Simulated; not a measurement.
# C2H6CdS2: one molecule under many settings, part 2 of 2

Gaussian basis; the settings change from run to run. The steps go on from the part before.

## Step 9: wB97M-V/def2-SVPD

in.yaml

```yaml
crystal:
  periodic: [false, false, false]
  atoms:
    - {symbol: C, position_ang: [-0.246073, -1.080510, 2.838691]}
    - {symbol: S, position_ang: [1.307442, -1.119313, 1.887704]}
    - {symbol: Cd, position_ang: [0.590905, -0.754703, -0.306443]}
    - {symbol: S, position_ang: [-0.094787, -0.428798, -2.516474]}
    - {symbol: C, position_ang: [0.012476, 1.378789, -2.717559]}
    - {symbol: H, position_ang: [-0.929356, -1.872352, 2.534524]}
    - {symbol: H, position_ang: [-0.744594, -0.114680, 2.766530]}
    - {symbol: H, position_ang: [0.030567, -1.246964, 3.880378]}
    - {symbol: H, position_ang: [-0.658269, 1.905187, -2.039676]}
    - {symbol: H, position_ang: [-0.298822, 1.590131, -3.741143]}
    - {symbol: H, position_ang: [1.030500, 1.743223, -2.586531]}
basis:
  gaussian: {orbitals: def2-SVPD}
hamiltonian: {xc: {name: wB97M-V}}
output: {forces: true}
```

Command:

```bash
> dft run in.yaml --threads 2 --pin off --events-out ev --progress --plain --max-ram 32768MiB --backend cpu
```

What it wrote:

```text
Functional definition: wB97M-V
  name "wB97M-V"
  cite "Mardirossian & Head-Gordon, J. Chem. Phys. 144, 214110 (2016) doi:10.1063/1.4952647"
  cite "Becke, J. Chem. Phys. 107, 8554 (1997) doi:10.1063/1.475007"
  cite "Vydrov & Van Voorhis, J. Chem. Phys. 133, 244103 (2010) doi:10.1063/1.3521275"
  # Of w^i u^j: cxij and so on, Table III.
  parameter omega = 0.3/bohr
  parameter cx = 0.15
  parameter cx01 = 1.007
  parameter cx10 = 0.259
  parameter css00 = 0.443
  parameter css04 = -1.437
  parameter css10 = -4.535
  parameter css20 = -3.390
  parameter css43 = 4.278
  parameter cos00 = 1.000
  parameter cos10 = 1.358
  parameter cos20 = 2.924
  parameter cos21 = -8.812
  parameter cos60 = -1.390
  parameter cos61 = 9.142
  parameter b = 6.0
  parameter c = 0.01
  gx(w, u) = 1 - cx + cx01*u + cx10*w
  gss(w, u) = css00 + css04*u^4 + css10*w + css20*w^2 + css43*w^4*u^3
  gos(w, u) = cos00 + cos10*w + (cos20 + cos21*u)*w^2 + (cos60 + cos61*u)*w^6
  exchange = spin_sum(e_x_unif_sr(omega)*gx(b97_w, b97_u_x)) + cx*exact_x_sr(omega) + exact_x_lr(omega)
  correlation = spin_sum(e_c_pw_mod_same_spin*gss(b97_w, b97_u_same))
      + integral(e_c_pw_mod_opposite_spin*gos(b97_w_opposite, b97_u_opposite)) + vv10(b, c)
1702 factors; integrals over basis functions are off by at most 1.2e-3 eV
583 factors; integrals over basis functions are off by at most 1.7e-5 eV
mean field evaluation 1: about -28392.2831 eV, gradient 3.6e1 eV
mean field evaluation 2: about -28393.7551 eV, gradient 2.8e1 eV
mean field evaluation 4: about -28395.6925 eV, gradient 7.5e-1 eV
mean field evaluation 8: about -28395.7755 eV, gradient 8.6e-2 eV
mean field evaluation 16: about -28395.7756 eV, gradient 1.9e-4 eV
mean field -28395.77561138 eV, -1043.5255063701 hartree, gradient 5.9e-5 eV, S^2 0.000000; 0 other end points of the search recorded, 0 dependent functions left out
the calculation of the forces begins
reference -28395.77568673 eV, -1043.5255091392 hartree; 35, 35 occupied and 141, 141 virtual orbitals, 1702 factors
Total energy: -28395.77568673 eV, -1043.5255091392 hartree
Atom 0 at    -0.246073    -1.080510     2.838691 Å, force     0.038153    -0.004603     0.001338 eV/Å
Atom 1 at     1.307442    -1.119313     1.887704 Å, force     0.301726    -0.026086    -0.027075 eV/Å
Atom 2 at     0.590905    -0.754703    -0.306443 Å, force     0.003521    -0.003752    -0.001731 eV/Å
Atom 3 at    -0.094787    -0.428798    -2.516474 Å, force    -0.061125    -0.281443    -0.098299 eV/Å
Atom 4 at     0.012476     1.378789    -2.717559 Å, force    -0.008418    -0.034169    -0.016183 eV/Å
Atom 5 at    -0.929356    -1.872352     2.534524 Å, force    -0.167618    -0.159204    -0.036087 eV/Å
Atom 6 at    -0.744594    -0.114680     2.766530 Å, force    -0.129152     0.193522     0.009805 eV/Å
Atom 7 at     0.030567    -1.246964     3.880378 Å, force    -0.000559    -0.025990     0.198358 eV/Å
Atom 8 at    -0.658269     1.905187    -2.039676 Å, force    -0.134371     0.142604     0.126997 eV/Å
Atom 9 at    -0.298822     1.590131    -3.741143 Å, force    -0.048147     0.087699    -0.174096 eV/Å
Atom 10 at     1.030500     1.743223    -2.586531 Å, force     0.205990     0.111422     0.016973 eV/Å
Dipole moment:    -0.227288     0.290013     0.117845 e Å
```

Wall time 23 s (2 threads of AMD EPYC 7R13, shared host); peak memory 0.81 GiB.

Largest force 0.304 eV/Å, dipole 1.86 D.

## Step 10: BLYP/def2-TZVPD

Options: multiplicity 3, D4 dispersion.

Changes to in.yaml since step 9:

```diff
@@ -15,4 +15,5 @@
 basis:
-  gaussian: {orbitals: def2-SVPD}
-hamiltonian: {xc: {name: wB97M-V}}
+  gaussian: {orbitals: def2-TZVPD}
+magnetization: {spin_polarized: true, initial_magnetization: 2}
+hamiltonian: {xc: {name: BLYP}, dispersion: d4}
 output: {forces: true}
```

The command is unchanged.

What it wrote:

```text
Functional definition: BLYP
  name "BLYP"
  cite "Becke, Phys. Rev. A 38, 3098 (1988) doi:10.1103/PhysRevA.38.3098"
  cite "Lee, Yang & Parr, Phys. Rev. B 37, 785 (1988) doi:10.1103/PhysRevB.37.785"
  parameter beta = 0.0042
  parameter a = 0.04918
  parameter b = 0.132
  parameter c = 0.2533
  parameter d = 0.349
  exchange = b88_x(beta = beta)
  correlation = lyp_c(a = a, b = b, c = c, d = d)
1609 factors; their error is unknown
mean field evaluation 1: about -28382.1664 eV, gradient 6.7e1 eV
mean field evaluation 2: about -28300.1559 eV, gradient 1.3e2 eV
mean field evaluation 4: about -28380.1929 eV, gradient 5.6e1 eV
mean field evaluation 8: about -28403.1202 eV, gradient 1.2e1 eV
mean field evaluation 16: about -28404.6371 eV, gradient 4.9e0 eV
mean field evaluation 32: about -28402.9420 eV, gradient 6.1e0 eV
mean field evaluation 64: about -28404.1717 eV, gradient 1.4e-1 eV
mean field -28404.82233793 eV, -1043.8579674390 hartree, gradient 3.6e-5 eV, S^2 2.003455; 10 other end points of the search recorded, 0 dependent functions left out
the calculation of the forces begins
reference -28404.82279007 eV, -1043.8579840548 hartree; 36, 34 occupied and 224, 226 virtual orbitals, 1609 factors
Total energy: -28405.39261649 eV, -1043.8789247895 hartree
Atom 0 at    -0.246073    -1.080510     2.838691 Å, force     0.181278    -0.239930     0.477564 eV/Å
Atom 1 at     1.307442    -1.119313     1.887704 Å, force     1.172706    -0.389858     2.583391 eV/Å
Atom 2 at     0.590905    -0.754703    -0.306443 Å, force    -0.205067     0.259286     0.105926 eV/Å
Atom 3 at    -0.094787    -0.428798    -2.516474 Å, force    -0.943336     0.099337    -2.701602 eV/Å
Atom 4 at     0.012476     1.378789    -2.717559 Å, force    -0.015427     0.028265    -0.563539 eV/Å
Atom 5 at    -0.929356    -1.872352     2.534524 Å, force    -0.188550    -0.133899    -0.224101 eV/Å
Atom 6 at    -0.744594    -0.114680     2.766530 Å, force    -0.091001     0.239949    -0.228651 eV/Å
Atom 7 at     0.030567    -1.246964     3.880378 Å, force    -0.039181    -0.016572     0.148401 eV/Å
Atom 8 at    -0.658269     1.905187    -2.039676 Å, force    -0.101964     0.005841     0.328667 eV/Å
Atom 9 at    -0.298822     1.590131    -3.741143 Å, force    -0.026662     0.100387    -0.115146 eV/Å
Atom 10 at     1.030500     1.743223    -2.586531 Å, force     0.257206     0.047194     0.189091 eV/Å
Dipole moment:    -0.184391     0.235932     0.095638 e Å
```

Wall time 54 s (2 threads of AMD EPYC 7R13, shared host); peak memory 1 GiB.

Largest force 2.864 eV/Å, dipole 1.51 D, ⟨S²⟩ 2.003.

## Step 11: All runs side by side

```csv
level,charge,multiplicity,geometry,functions,energy (eV),time
wB97X/def2-TZVP,0,1,relaxed,212,-28410.699,16 s
HSE06/def2-mTZVP,0,1,relaxed,133,-28399.285,3.6 s
B97M-V/x2c-TZVPPall,1,2,"shaken, point charge",309,-176042.279,13 s
PBE/x2c-TZVPPall,0,3,scaled,309,-176100.086,23 s
r2SCANh/def2-mTZVP,0,1,relaxed,133,-28408.243,7.5 s
PBEsol/ANO-RCC-VTZP,0,1,relaxed,280,-175983.577,9.5 s
r2SCANh/ANO-RCC-VTZP,0,1,relaxed,280,-176121.284,14 s
wB97M-V/def2-SVPD,0,1,relaxed,176,-28395.776,23 s
BLYP/def2-TZVPD,0,3,relaxed,260,-28405.393,54 s
```

## Step 12: Summary of results

What follows sums up all 2 parts.

| quantity | value |
| --- | --- |
| runs | 9 |
| quickest | HSE06/def2-mTZVP, 3.6 s |
| slowest | BLYP/def2-TZVPD, 54 s |
| spread of total energies, same state and geometry | 147725.5 eV |
| dipole, same state and geometry | 1.86 to 2.09 D |

BLYP/def2-TZVPD took 15 times as long as HSE06/def2-mTZVP. The jobs differ in tasks and options as well as level. The totals spread over 147726 eV; they can't be compared across methods or bases. Some of these runs are scalar-relativistic and others not, which shifts the totals of all-electron atoms past neon by eV; core potentials, where a basis has them, take the core out of the total altogether. At the PBE0-D4/def2-TZVP geometry and in the same state, runs without warnings or point charges leave forces up to 0.38 eV/Å (r2SCANh/def2-mTZVP). At that geometry and state the dipole changes by 12 % between the lowest and highest value.
